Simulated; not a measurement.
# La2Rh3Ge5 (Ibam): from the first guess to the electronic structure, part 2 of 2

What volume does La2Rh3Ge5 (Ibam) take, and is it a metal or an insulator at this level? The pressure is brought towards zero step by step, and the electronic structure follows.

DFT PBE, scalar-relativistic, plane waves, PAW. Earlier steps stand in the parts before.

## Step 4: A single point with the electronic structure

input.yaml

```yaml
crystal:
  lattice:
    - [-5.125215302, 6.1233391616, 3.0538630988]
    - [5.125215302, -6.1233391616, 3.0538630988]
    - [5.125215302, 6.1233391616, -3.0538630988]
  atoms:
    - { symbol: La, position: [0.6325269497, 0.2680102315, 0.9005371812] }
    - { symbol: La, position: [0.3674730503, 0.7319897685, 0.0994628188] }
    - { symbol: La, position: [0.8674730503, 0.7680102315, 0.6354832819] }
    - { symbol: La, position: [0.1325269497, 0.2319897685, 0.3645167181] }
    - { symbol: Ge, position: [0.25, 0.25, 0.0] }
    - { symbol: Ge, position: [0.75, 0.75, 0.0] }
    - { symbol: Ge, position: [0.9753257077, 0.25, 0.7253257077] }
    - { symbol: Ge, position: [0.5246742923, 0.25, 0.2746742923] }
    - { symbol: Ge, position: [0.0246742923, 0.75, 0.2746742923] }
    - { symbol: Ge, position: [0.4753257077, 0.75, 0.7253257077] }
    - { symbol: Ge, position: [0.8995513038, 0.3430895766, 0.2426408804] }
    - { symbol: Ge, position: [0.3995513038, 0.1569104234, 0.5564617271] }
    - { symbol: Ge, position: [0.6004486962, 0.8430895766, 0.4435382729] }
    - { symbol: Ge, position: [0.1004486962, 0.6569104234, 0.7573591196] }
    - { symbol: Rh, position: [0.3602281168, 0.3915996853, 0.7518278022] }
    - { symbol: Rh, position: [0.75, 0.25, 0.5] }
    - { symbol: Rh, position: [0.8602281168, 0.1084003147, 0.9686284315] }
    - { symbol: Rh, position: [0.1397718832, 0.8915996853, 0.0313715685] }
    - { symbol: Rh, position: [0.6397718832, 0.6084003147, 0.2481721978] }
    - { symbol: Rh, position: [0.25, 0.75, 0.5] }
basis:
  ecutwfc: 420
  ecutrho_ratio: 4
kpoints:
  mp_grid: { grid: [8, 8, 8] }
  band_path:
    path:
      - [[0.0, 0.0, 0.0], [0.5, -0.5, 0.5], [0.42514091, -0.42514091, 0.57485909]]
      - [[-0.42514091, 0.42514091, 0.42514091], [0.0, 0.0, 0.0], [0.31218169, 0.31218169, -0.31218169]]
      - [[0.68781831, -0.31218169, 0.31218169], [0.5, -0.5, 0.5]]
      - [[0.0, 0.0, 0.0], [0.0, 0.5, 0.0], [0.25, 0.25, 0.25], [0.5, 0.0, 0.0], [0.0, 0.0, 0.0], [0.0, 0.0, 0.5], [0.25, 0.25, 0.25]]
    npoints: 10
hamiltonian:
  xc: pbe
scf:
  occupations: { method: gaussian, width: 0.05 }
  n_extra_bands: 76
output:
  forces: true
  stress: true
  eigenvalues: true
  populations: true
  hubbard: { sites: [{ species: La, l: f }] }
  dos: { projected: true, de: 0.02, nscf_kmesh: { grid: [12, 12, 12] } }
  bader: false
```

Started as:

```sh
> dft run input.yaml --threads 4 --pin off --max-ram 10240MiB --backend cpu --events-out ev --progress --plain --runs-dir out
```

Standard output:

```text
Warning: RAYON_NUM_THREADS=4 ignored (pool sized by the plan → 4); use --threads N
La: projections on atomic orbitals take those of the free atom [Kr 4d10] 4f0 5s2 5p6 5d1 6s2, of charge +0.00 (hamiltonian.pseudopotentials.projection_atoms); the dataset's partial waves leave at most 1.9e-5 of an orbital's norm unspanned inside its sphere
scf.n_extra_bands = 76 over 143 filled bands (N_el = 286.0): the run solves 219 bands
Engine: dft, x86_64-unknown-linux-gnu
Pseudopotentials: kind: paw
Pseudopotential: La, paw, valence charge 11, recommended cutoff 420 eV (normal), La.paw
Pseudopotential: Ge, paw, valence charge 14, recommended cutoff 420 eV (normal), Ge.paw
Pseudopotential: Rh, paw, valence charge 17, recommended cutoff 420 eV (normal), Rh.paw
Functional definition: PBE
  parameter kappa = 0.804
  parameter beta = 0.06672455060314922
  exchange = pbe_x(kappa = kappa, mu = beta*pi^2/3)
  correlation = pbe_c(beta = beta)
Crystal: 20 atoms, lattice volume = 383.363 Å³
Basis set: ecut = 420 eV, 7519 PW (Γ), exchange–correlation on 120×120×120 points (8 copies of the dense FFT grid, shifted against one another)
Bands: 219, of which v1, the nominal top of the filled ones, is band 143 counted from 1 (142 counted from 0)
Symmetry: 8 space group operations
Space group: Ibam (ITA 72), of the structure as read, at distance tolerance 7.3e-5 Å
k-points: 95 of 512
Non-local potential: La, projectors of the file, l = 0: 3, l = 1: 2, l = 2: 2, l = 3: 3
Non-local potential: Ge, projectors of the file, l = 0: 2, l = 1: 2, l = 2: 3, l = 3: 1
Non-local potential: Rh, projectors of the file, l = 0: 3, l = 1: 2, l = 2: 2, l = 3: 1
PAW form: soft (Blöchl's): semilocal exchange-correlation on the pseudo side does not see the compensation charge
PAW one-centre angular grid: La, 590 points (default); XC on 64 Gauss nodes
PAW one-centre angular grid: Ge, 590 points (default); XC on 64 Gauss nodes
PAW one-centre angular grid: Rh, 590 points (default); XC on 64 Gauss nodes
Initial density: superposition of atomic densities (neutral atoms: chi_scale 0, normalization atom), corrected by the library's trained network
Initial wavefunctions: pseudopotential atomic-orbital guess
Functional: x = pbe(κ = 0.804, μ = 0.2195149727645171), c = pbe(β = 0.06672455060314922)
SCF iter   1: F=—  HF=-106384.311295 eV  |F-HF|=—  |Δ(HF+E_count)|=         —  Δρ=5.52e-3  dr2=7.60e-2  ethr=1.77e-3  ⟨swp⟩=5.0  Hψ=65931  notcnv=0  defer=2811
preconditioner: auto → Kerker (q_TF=auto, 2.598 Å⁻¹)  [metal: Δε(μ)=0.004 eV  Ē_g=17.830 eV  σ=0.050 eV  W_gap=0.04  n_scr=106 (ndim 8)  ℏωp=28.8 eV  f_vac=0.000  D(μ)=9.84/eV (n_scr^D=56)]
SCF iter   2: F=—  HF=-106384.313355 eV  |F-HF|=—  |Δ(HF+E_count)|=   2.06e-3  Δρ=2.86e-3  dr2=2.35e-2  ethr=2.66e-5  ⟨swp⟩=2.0  Hψ=37188  notcnv=0  defer=5374
SCF iter   3: F=—  HF=-106384.312138 eV  |F-HF|=—  |Δ(HF+E_count)|=   1.22e-3  Δρ=5.13e-4  dr2=1.75e-3  ethr=8.21e-6  ⟨swp⟩=2.0  Hψ=19157  notcnv=0  defer=5374
SCF iter   4: F=—  HF=-106384.311978 eV  |F-HF|=—  |Δ(HF+E_count)|=   1.60e-4  Δρ=1.81e-4  dr2=1.64e-4  ethr=6.11e-7  ⟨swp⟩=2.0  Hψ=21549  notcnv=0  defer=5374
SCF iter   5: F=—  HF=-106384.311890 eV  |F-HF|=—  |Δ(HF+E_count)|=   8.77e-5  Δρ=8.92e-5  dr2=3.25e-5  ethr=5.74e-8  ⟨swp⟩=2.0  Hψ=27748  notcnv=0  defer=5374
SCF iter   6: F=—  HF=-106384.312111 eV  |F-HF|=—  |Δ(HF+E_count)|=   2.21e-4  Δρ=3.76e-5  dr2=6.86e-6  ethr=1.14e-8  ⟨swp⟩=2.0  Hψ=25255  notcnv=0  defer=5374
SCF iter   7: F=—  HF=-106384.312111 eV  |F-HF|=—  |Δ(HF+E_count)|=   6.38e-8  Δρ=1.07e-5  dr2=7.18e-7  ethr=2.40e-9  ⟨swp⟩=2.0  Hψ=21330  notcnv=0  defer=5374
SCF iter   8: F=-106384.312111 eV  HF=-106384.312111 eV  |F-HF|=8.62e-8  |Δ(HF+E_count)|=   5.15e-8  Δρ=3.33e-6  dr2=9.54e-8  ethr=3.50e-11  ⟨swp⟩=9.7  Hψ=116844  notcnv=0
SCF 1 converged in 8 iterations: F = -106384.312111 eV  dr2 = 9.54e-8
NSCF: frozen V_eff on 114 k-points
NSCF: frozen V_eff on 280 k-points
SCF converged after 8 iterations
Free energy (F): -106384.312111 eV
Harris-Foulkes:  -106384.312111 eV  (|F-HF|=8.62e-8)
Internal energy: -106384.300495 eV  (E = F + TS)
E sigma→0 (E₀):  -106384.306303 eV
Entropy (-TS):   -0.011616 eV (-0.581 meV/atom)
Fermi energy:    14.445263 eV
--- Per-component energies (eV) ---
  E_band       = -1945.539966
  E_kinetic    = 5340.241021
  E_local      = -37263.585648  (includes V_loc(G=0)·N_el)
  E_nonlocal   = 6698.033546
  E_hartree    = 15608.991149
  E_xc         = -2654.221240
  E_vxc        = -2921.327492  (∫ρ·V_xc dr)
  E_paw        = -63390.860948  (= ΣΔE_a)
  E_vpaw       = -5016.901089  (= ΣTr[D̂ρ^β])
  E_aug_tail   = 0.008394  (compensation charges beyond the density's cutoff)
  E_ewald      = -30722.906769
  E_smearing   = -0.011616  (= −TS)
  E_closure    = -0.000000  (closes the sum)
  Σ components = -106384.312111   (vs F -106384.312111, Δ=0.00e0)
--- Forces (eV/Å), atoms counted from 1 ---
  atom   1  La    -0.00207947     0.00173563    -0.00000000
  atom   2  La     0.00207947    -0.00173563     0.00000000
  atom   3  La    -0.00207947    -0.00173563    -0.00000000
  atom   4  La     0.00207947     0.00173563     0.00000000
  atom   5  Ge    -0.00000000     0.00000000    -0.00000000
  atom   6  Ge     0.00000000     0.00000000     0.00000000
  atom   7  Ge     0.00000000     0.00459255    -0.00000000
  atom   8  Ge     0.00000000    -0.00459255     0.00000000
  atom   9  Ge    -0.00000000    -0.00459255     0.00000000
  atom  10  Ge    -0.00000000     0.00459255    -0.00000000
  atom  11  Ge    -0.00156950     0.00063264    -0.00000000
  atom  12  Ge     0.00156950     0.00063264     0.00000000
  atom  13  Ge    -0.00156950    -0.00063264     0.00000000
  atom  14  Ge     0.00156950    -0.00063264     0.00000000
  atom  15  Rh     0.00528754    -0.00133909     0.00000000
  atom  16  Rh     0.00000000     0.00000000     0.00000000
  atom  17  Rh    -0.00528754    -0.00133909    -0.00000000
  atom  18  Rh     0.00528754     0.00133909     0.00000000
  atom  19  Rh    -0.00528754     0.00133909    -0.00000000
  atom  20  Rh    -0.00000000     0.00000000    -0.00000000
  max |Σ_I F_I| component: 1.13e-17 eV/Å
--- Stress (GPa, compression-positive) ---
       -0.024561       0.000000      -0.000000
        0.000000       0.017222       0.000000
       -0.000000       0.000000      -0.018374
  P = ⅓ Tr σ = -0.0086 GPa (-0.086 kbar)
--- Band table (eV; the first three rows and the last of 95) ---
  k-point 0: bands = ["-63.8816", "-63.8747", "-63.7697", "-63.7696", "-63.7694", "-63.7693", "-31.8708", "-31.8058", "-31.7957", "-31.7811", "-31.7705", "-31.7656", "-31.7621", "-31.7612", "-31.7606", "-31.7604", "-31.6910", "-31.6905", "-31.6849", "-31.6848", "-31.6545", "-31.6529", "-31.6516", "-31.6507", "-17.9107", "-17.8996", "-17.8913", "-17.8831", "-10.0522", "-10.0503", "-10.0390", "-10.0376", "-10.0367", "-10.0362", "-10.0080", "-10.0062", "-10.0011", "-9.9997", "-9.9603", "-9.9575", "-9.9554", "-9.9525", "-9.9498", "-9.9494", "-9.9463", "-9.9426", "-9.9313", "-9.9310", "-9.9254", "-9.9243", "-9.9103", "-9.9103", "-9.8838", "-9.8815", "-9.8779", "-9.8745", "-9.8744", "-9.8698", "-9.8660", "-9.8655", "-9.8624", "-9.8601", "-9.8598", "-9.8594", "-9.8466", "-9.8439", "-9.8379", "-9.8351", "-9.8343", "-9.8203", "-9.8083", "-9.7947", "-9.7809", "-9.7642", "-9.7624", "-9.7573", "-9.7503", "-9.7470", "-1.8658", "-1.8356", "-1.8142", "-1.8121", "-1.7888", "-1.7684", "-1.7409", "-1.7182", "-1.7139", "-1.6762", "-1.5997", "-1.5717", "3.1037", "3.9795", "5.0118", "5.6217", "5.7019", "6.2335", "6.5575", "6.8196", "6.9143", "6.9418", "9.5901", "9.6237", "9.8143", "9.9445", "9.9747", "10.3881", "10.4980", "10.5557", "10.6410", "10.6450", "10.6688", "10.7381", "10.8727", "10.9392", "11.3356", "11.4300", "11.5881", "11.5935", "11.7309", "11.7895", "11.7895", "11.8349", "11.8650", "12.1084", "12.1198", "12.3387", "12.4155", "12.6091", "12.6431", "12.6850", "12.7072", "12.7641", "12.7659", "12.8283", "12.9892", "13.0995", "13.2030", "13.5308", "13.9158", "14.1858", "14.1930", "14.2059", "14.2738", "14.7796", "14.9622", "15.1035", "15.1165", "15.1527", "15.8066", "16.0790", "16.2647", "16.3095", "16.3252", "16.3818", "16.4153", "16.5736", "16.5824", "16.6420", "16.6697", "16.7207", "16.7604", "16.7654", "16.7659", "16.7758", "16.7945", "16.8049", "16.8082", "16.8353", "16.8358", "16.8418", "16.8581", "16.8965", "16.8994", "16.9236", "16.9891", "16.9921", "17.0263", "17.0576", "17.0628", "17.4493", "17.4659", "17.5089", "17.6025", "17.6535", "17.7588", "17.9313", "18.3236", "18.3950", "18.5209", "18.5291", "18.6769", "18.6773", "19.0491", "19.3640", "19.5188", "19.5461", "19.5869", "19.6640", "19.6641", "19.8654", "20.0672", "20.1416", "20.3470", "20.5195", "20.6981", "20.8404", "20.9750", "21.1740", "21.2242", "21.4298", "21.6463", "21.8142", "21.9687", "22.1906", "22.3461", "22.6909", "22.7566", "23.0787", "23.2500"]
[... 3 lines left out ...]
--- Löwdin populations: 20 sites ---
  site symbol       q [e]
     0     La     10.8025
     1     La     10.8025
     2     La     10.8025
     3     La     10.8025
     4     Ge     14.1355
     5     Ge     14.1355
     6     Ge     14.0942
     7     Ge     14.0942
     8     Ge     14.0942
     9     Ge     14.0942
    10     Ge     14.1112
    11     Ge     14.1112
    12     Ge     14.1112
    13     Ge     14.1112
    14     Rh     16.8309
    15     Rh     16.7815
    16     Rh     16.8309
    17     Rh     16.8309
    18     Rh     16.8309
    19     Rh     16.7815
  spilling = 0.002834 (of n_electrons = 286.000000)
--- Occupation matrices: 4 shells (Löwdin-built; ε = 2.00e-2, provisional) ---
  La0 f_4F: site group Cs (m)
  La0 f_4F -      Tr n = 0.1091  λ = 0.010 0.011 0.014 0.017 0.017 0.019 0.020  [7× z3 0.14 A'(0.57)]
  La1 f_4F: site group Cs (m)
  La1 f_4F -      Tr n = 0.1091  λ = 0.010 0.011 0.014 0.017 0.017 0.019 0.020  [7× z3 0.14 A'(0.57)]
  La2 f_4F: site group Cs (m)
  La2 f_4F -      Tr n = 0.1091  λ = 0.010 0.011 0.014 0.017 0.017 0.019 0.020  [7× z3 0.14 A'(0.57)]
  La3 f_4F: site group Cs (m)
  La3 f_4F -      Tr n = 0.1091  λ = 0.010 0.011 0.014 0.017 0.017 0.019 0.020  [7× z3 0.14 A'(0.57)]
  Tr n, λ and their labels are of the run-group-symmetrised matrices; stabiliser: 16 of 16 elements of G0×{1,Θ} (closed), max defect 6.5e-17 at τ = 4.2e-3
```

It took 8.6 min on 4 threads of Intel Xeon Platinum 8488C (Sapphire Rapids), shared host; peak memory 8 GiB.

In short: volume 19.168 Å³/atom, pressure -0.01 GPa, no gap.

Band energies at the corners of the path (eV from the Fermi level), the three nearest on each side:

```tsv
point	filled	empty
Γ	-0.25 -0.24 -0.17	0.33 0.52 0.66
X	-0.31 -0.12 -0.03	0.75 1.48 1.51
F0	-0.44 -0.27 -0.12	0.01 0.73 1.37
Σ0	-0.44 -0.27 -0.12	0.01 0.73 1.37
Λ0	-0.09 -0.04 -0.03	0.96 1.04 1.09
G0	-0.09 -0.04 -0.03	0.96 1.04 1.09
R	-0.74 -0.45 -0.45	0.05 0.05 0.67
W	-0.62 -0.19 -0.19	0.14 0.14 0.36
S	-0.25 -0.04 -0.04	0.27 0.27 0.91
T	-0.78 -0.59 -0.54	0.04 0.09 0.15
```

Bands that cross the Fermi level on the path (counted from 0), with the number of crossings: 142: 9, 143: 7, 144: 7.

Counts of states by energy window, in eV from the Fermi level:

```tsv
from	to	total	Rh 4d	La 4f	Ge 4p	La 5d
-7	-6	0.00	0.00	0.00	0.00	0.00
-6	-5	0.39	0.08	0.00	0.22	0.03
-5	-4	10.27	3.44	0.04	4.83	0.72
-4	-3	21.74	12.16	0.11	7.19	1.13
-3	-2	21.44	15.31	0.13	3.50	1.39
-2	-1	20.00	12.84	0.21	3.70	1.97
-1	0	11.64	4.24	0.30	3.80	2.36
0	1	7.58	2.44	0.53	2.30	1.57
1	2	13.28	2.21	3.95	2.75	2.82
2	3	55.74	1.71	45.57	2.27	4.18
3	4	16.62	1.17	3.68	3.61	5.88
4	5	14.73	0.80	0.70	4.08	6.49
5	6	11.87	0.55	0.28	4.31	3.73
```

Below -7 eV the file holds 16.0 more states, down to its end at -10 eV.

## Step 5: Summary of results

What follows sums up all 2 parts. Changes of volume or cell count from the first structure of part 1.

| quantity | value |
| --- | --- |
| space group | Ibam (No. 72) |
| conventional cell | a = 10.250 Å, b = 12.247 Å, c = 6.108 Å, α = 90.00°, β = 90.00°, γ = 90.00° |
| volume | 19.168 Å³/atom |
| pressure | -0.01 GPa |
| gap | none (metal) |
| states at the Fermi level | about 9 per eV per cell |

What this shows: From the first run shown, the volume went from 18.86 to 19.17 Å³/atom (+1.7 %) in one relaxation, where the pressure is zero within 0.01 GPa. It comes out metallic; the largest share of the states at the Fermi level is Rh 4d (36 % of the projected weight, then Ge 4p with 32 %). Against the measured lattice constant a of La2Rh3Ge5, 10.149 Å (powder; “Magnetic order in Pr2Pd3Ge5 and possible heavy fermion behavior in Pr2Rh3Ge5”, 2008, arxiv:0808.2896), the calculated 10.250 Å is off by +1.0 %. The calculation is for 0 K without zero-point motion. Against the measured lattice constant c of La2Rh3Ge5, 6.033 Å (powder; “Magnetic order in Pr2Pd3Ge5 and possible heavy fermion behavior in Pr2Rh3Ge5”, 2008, arxiv:0808.2896), the calculated 6.108 Å is off by +1.2 %.
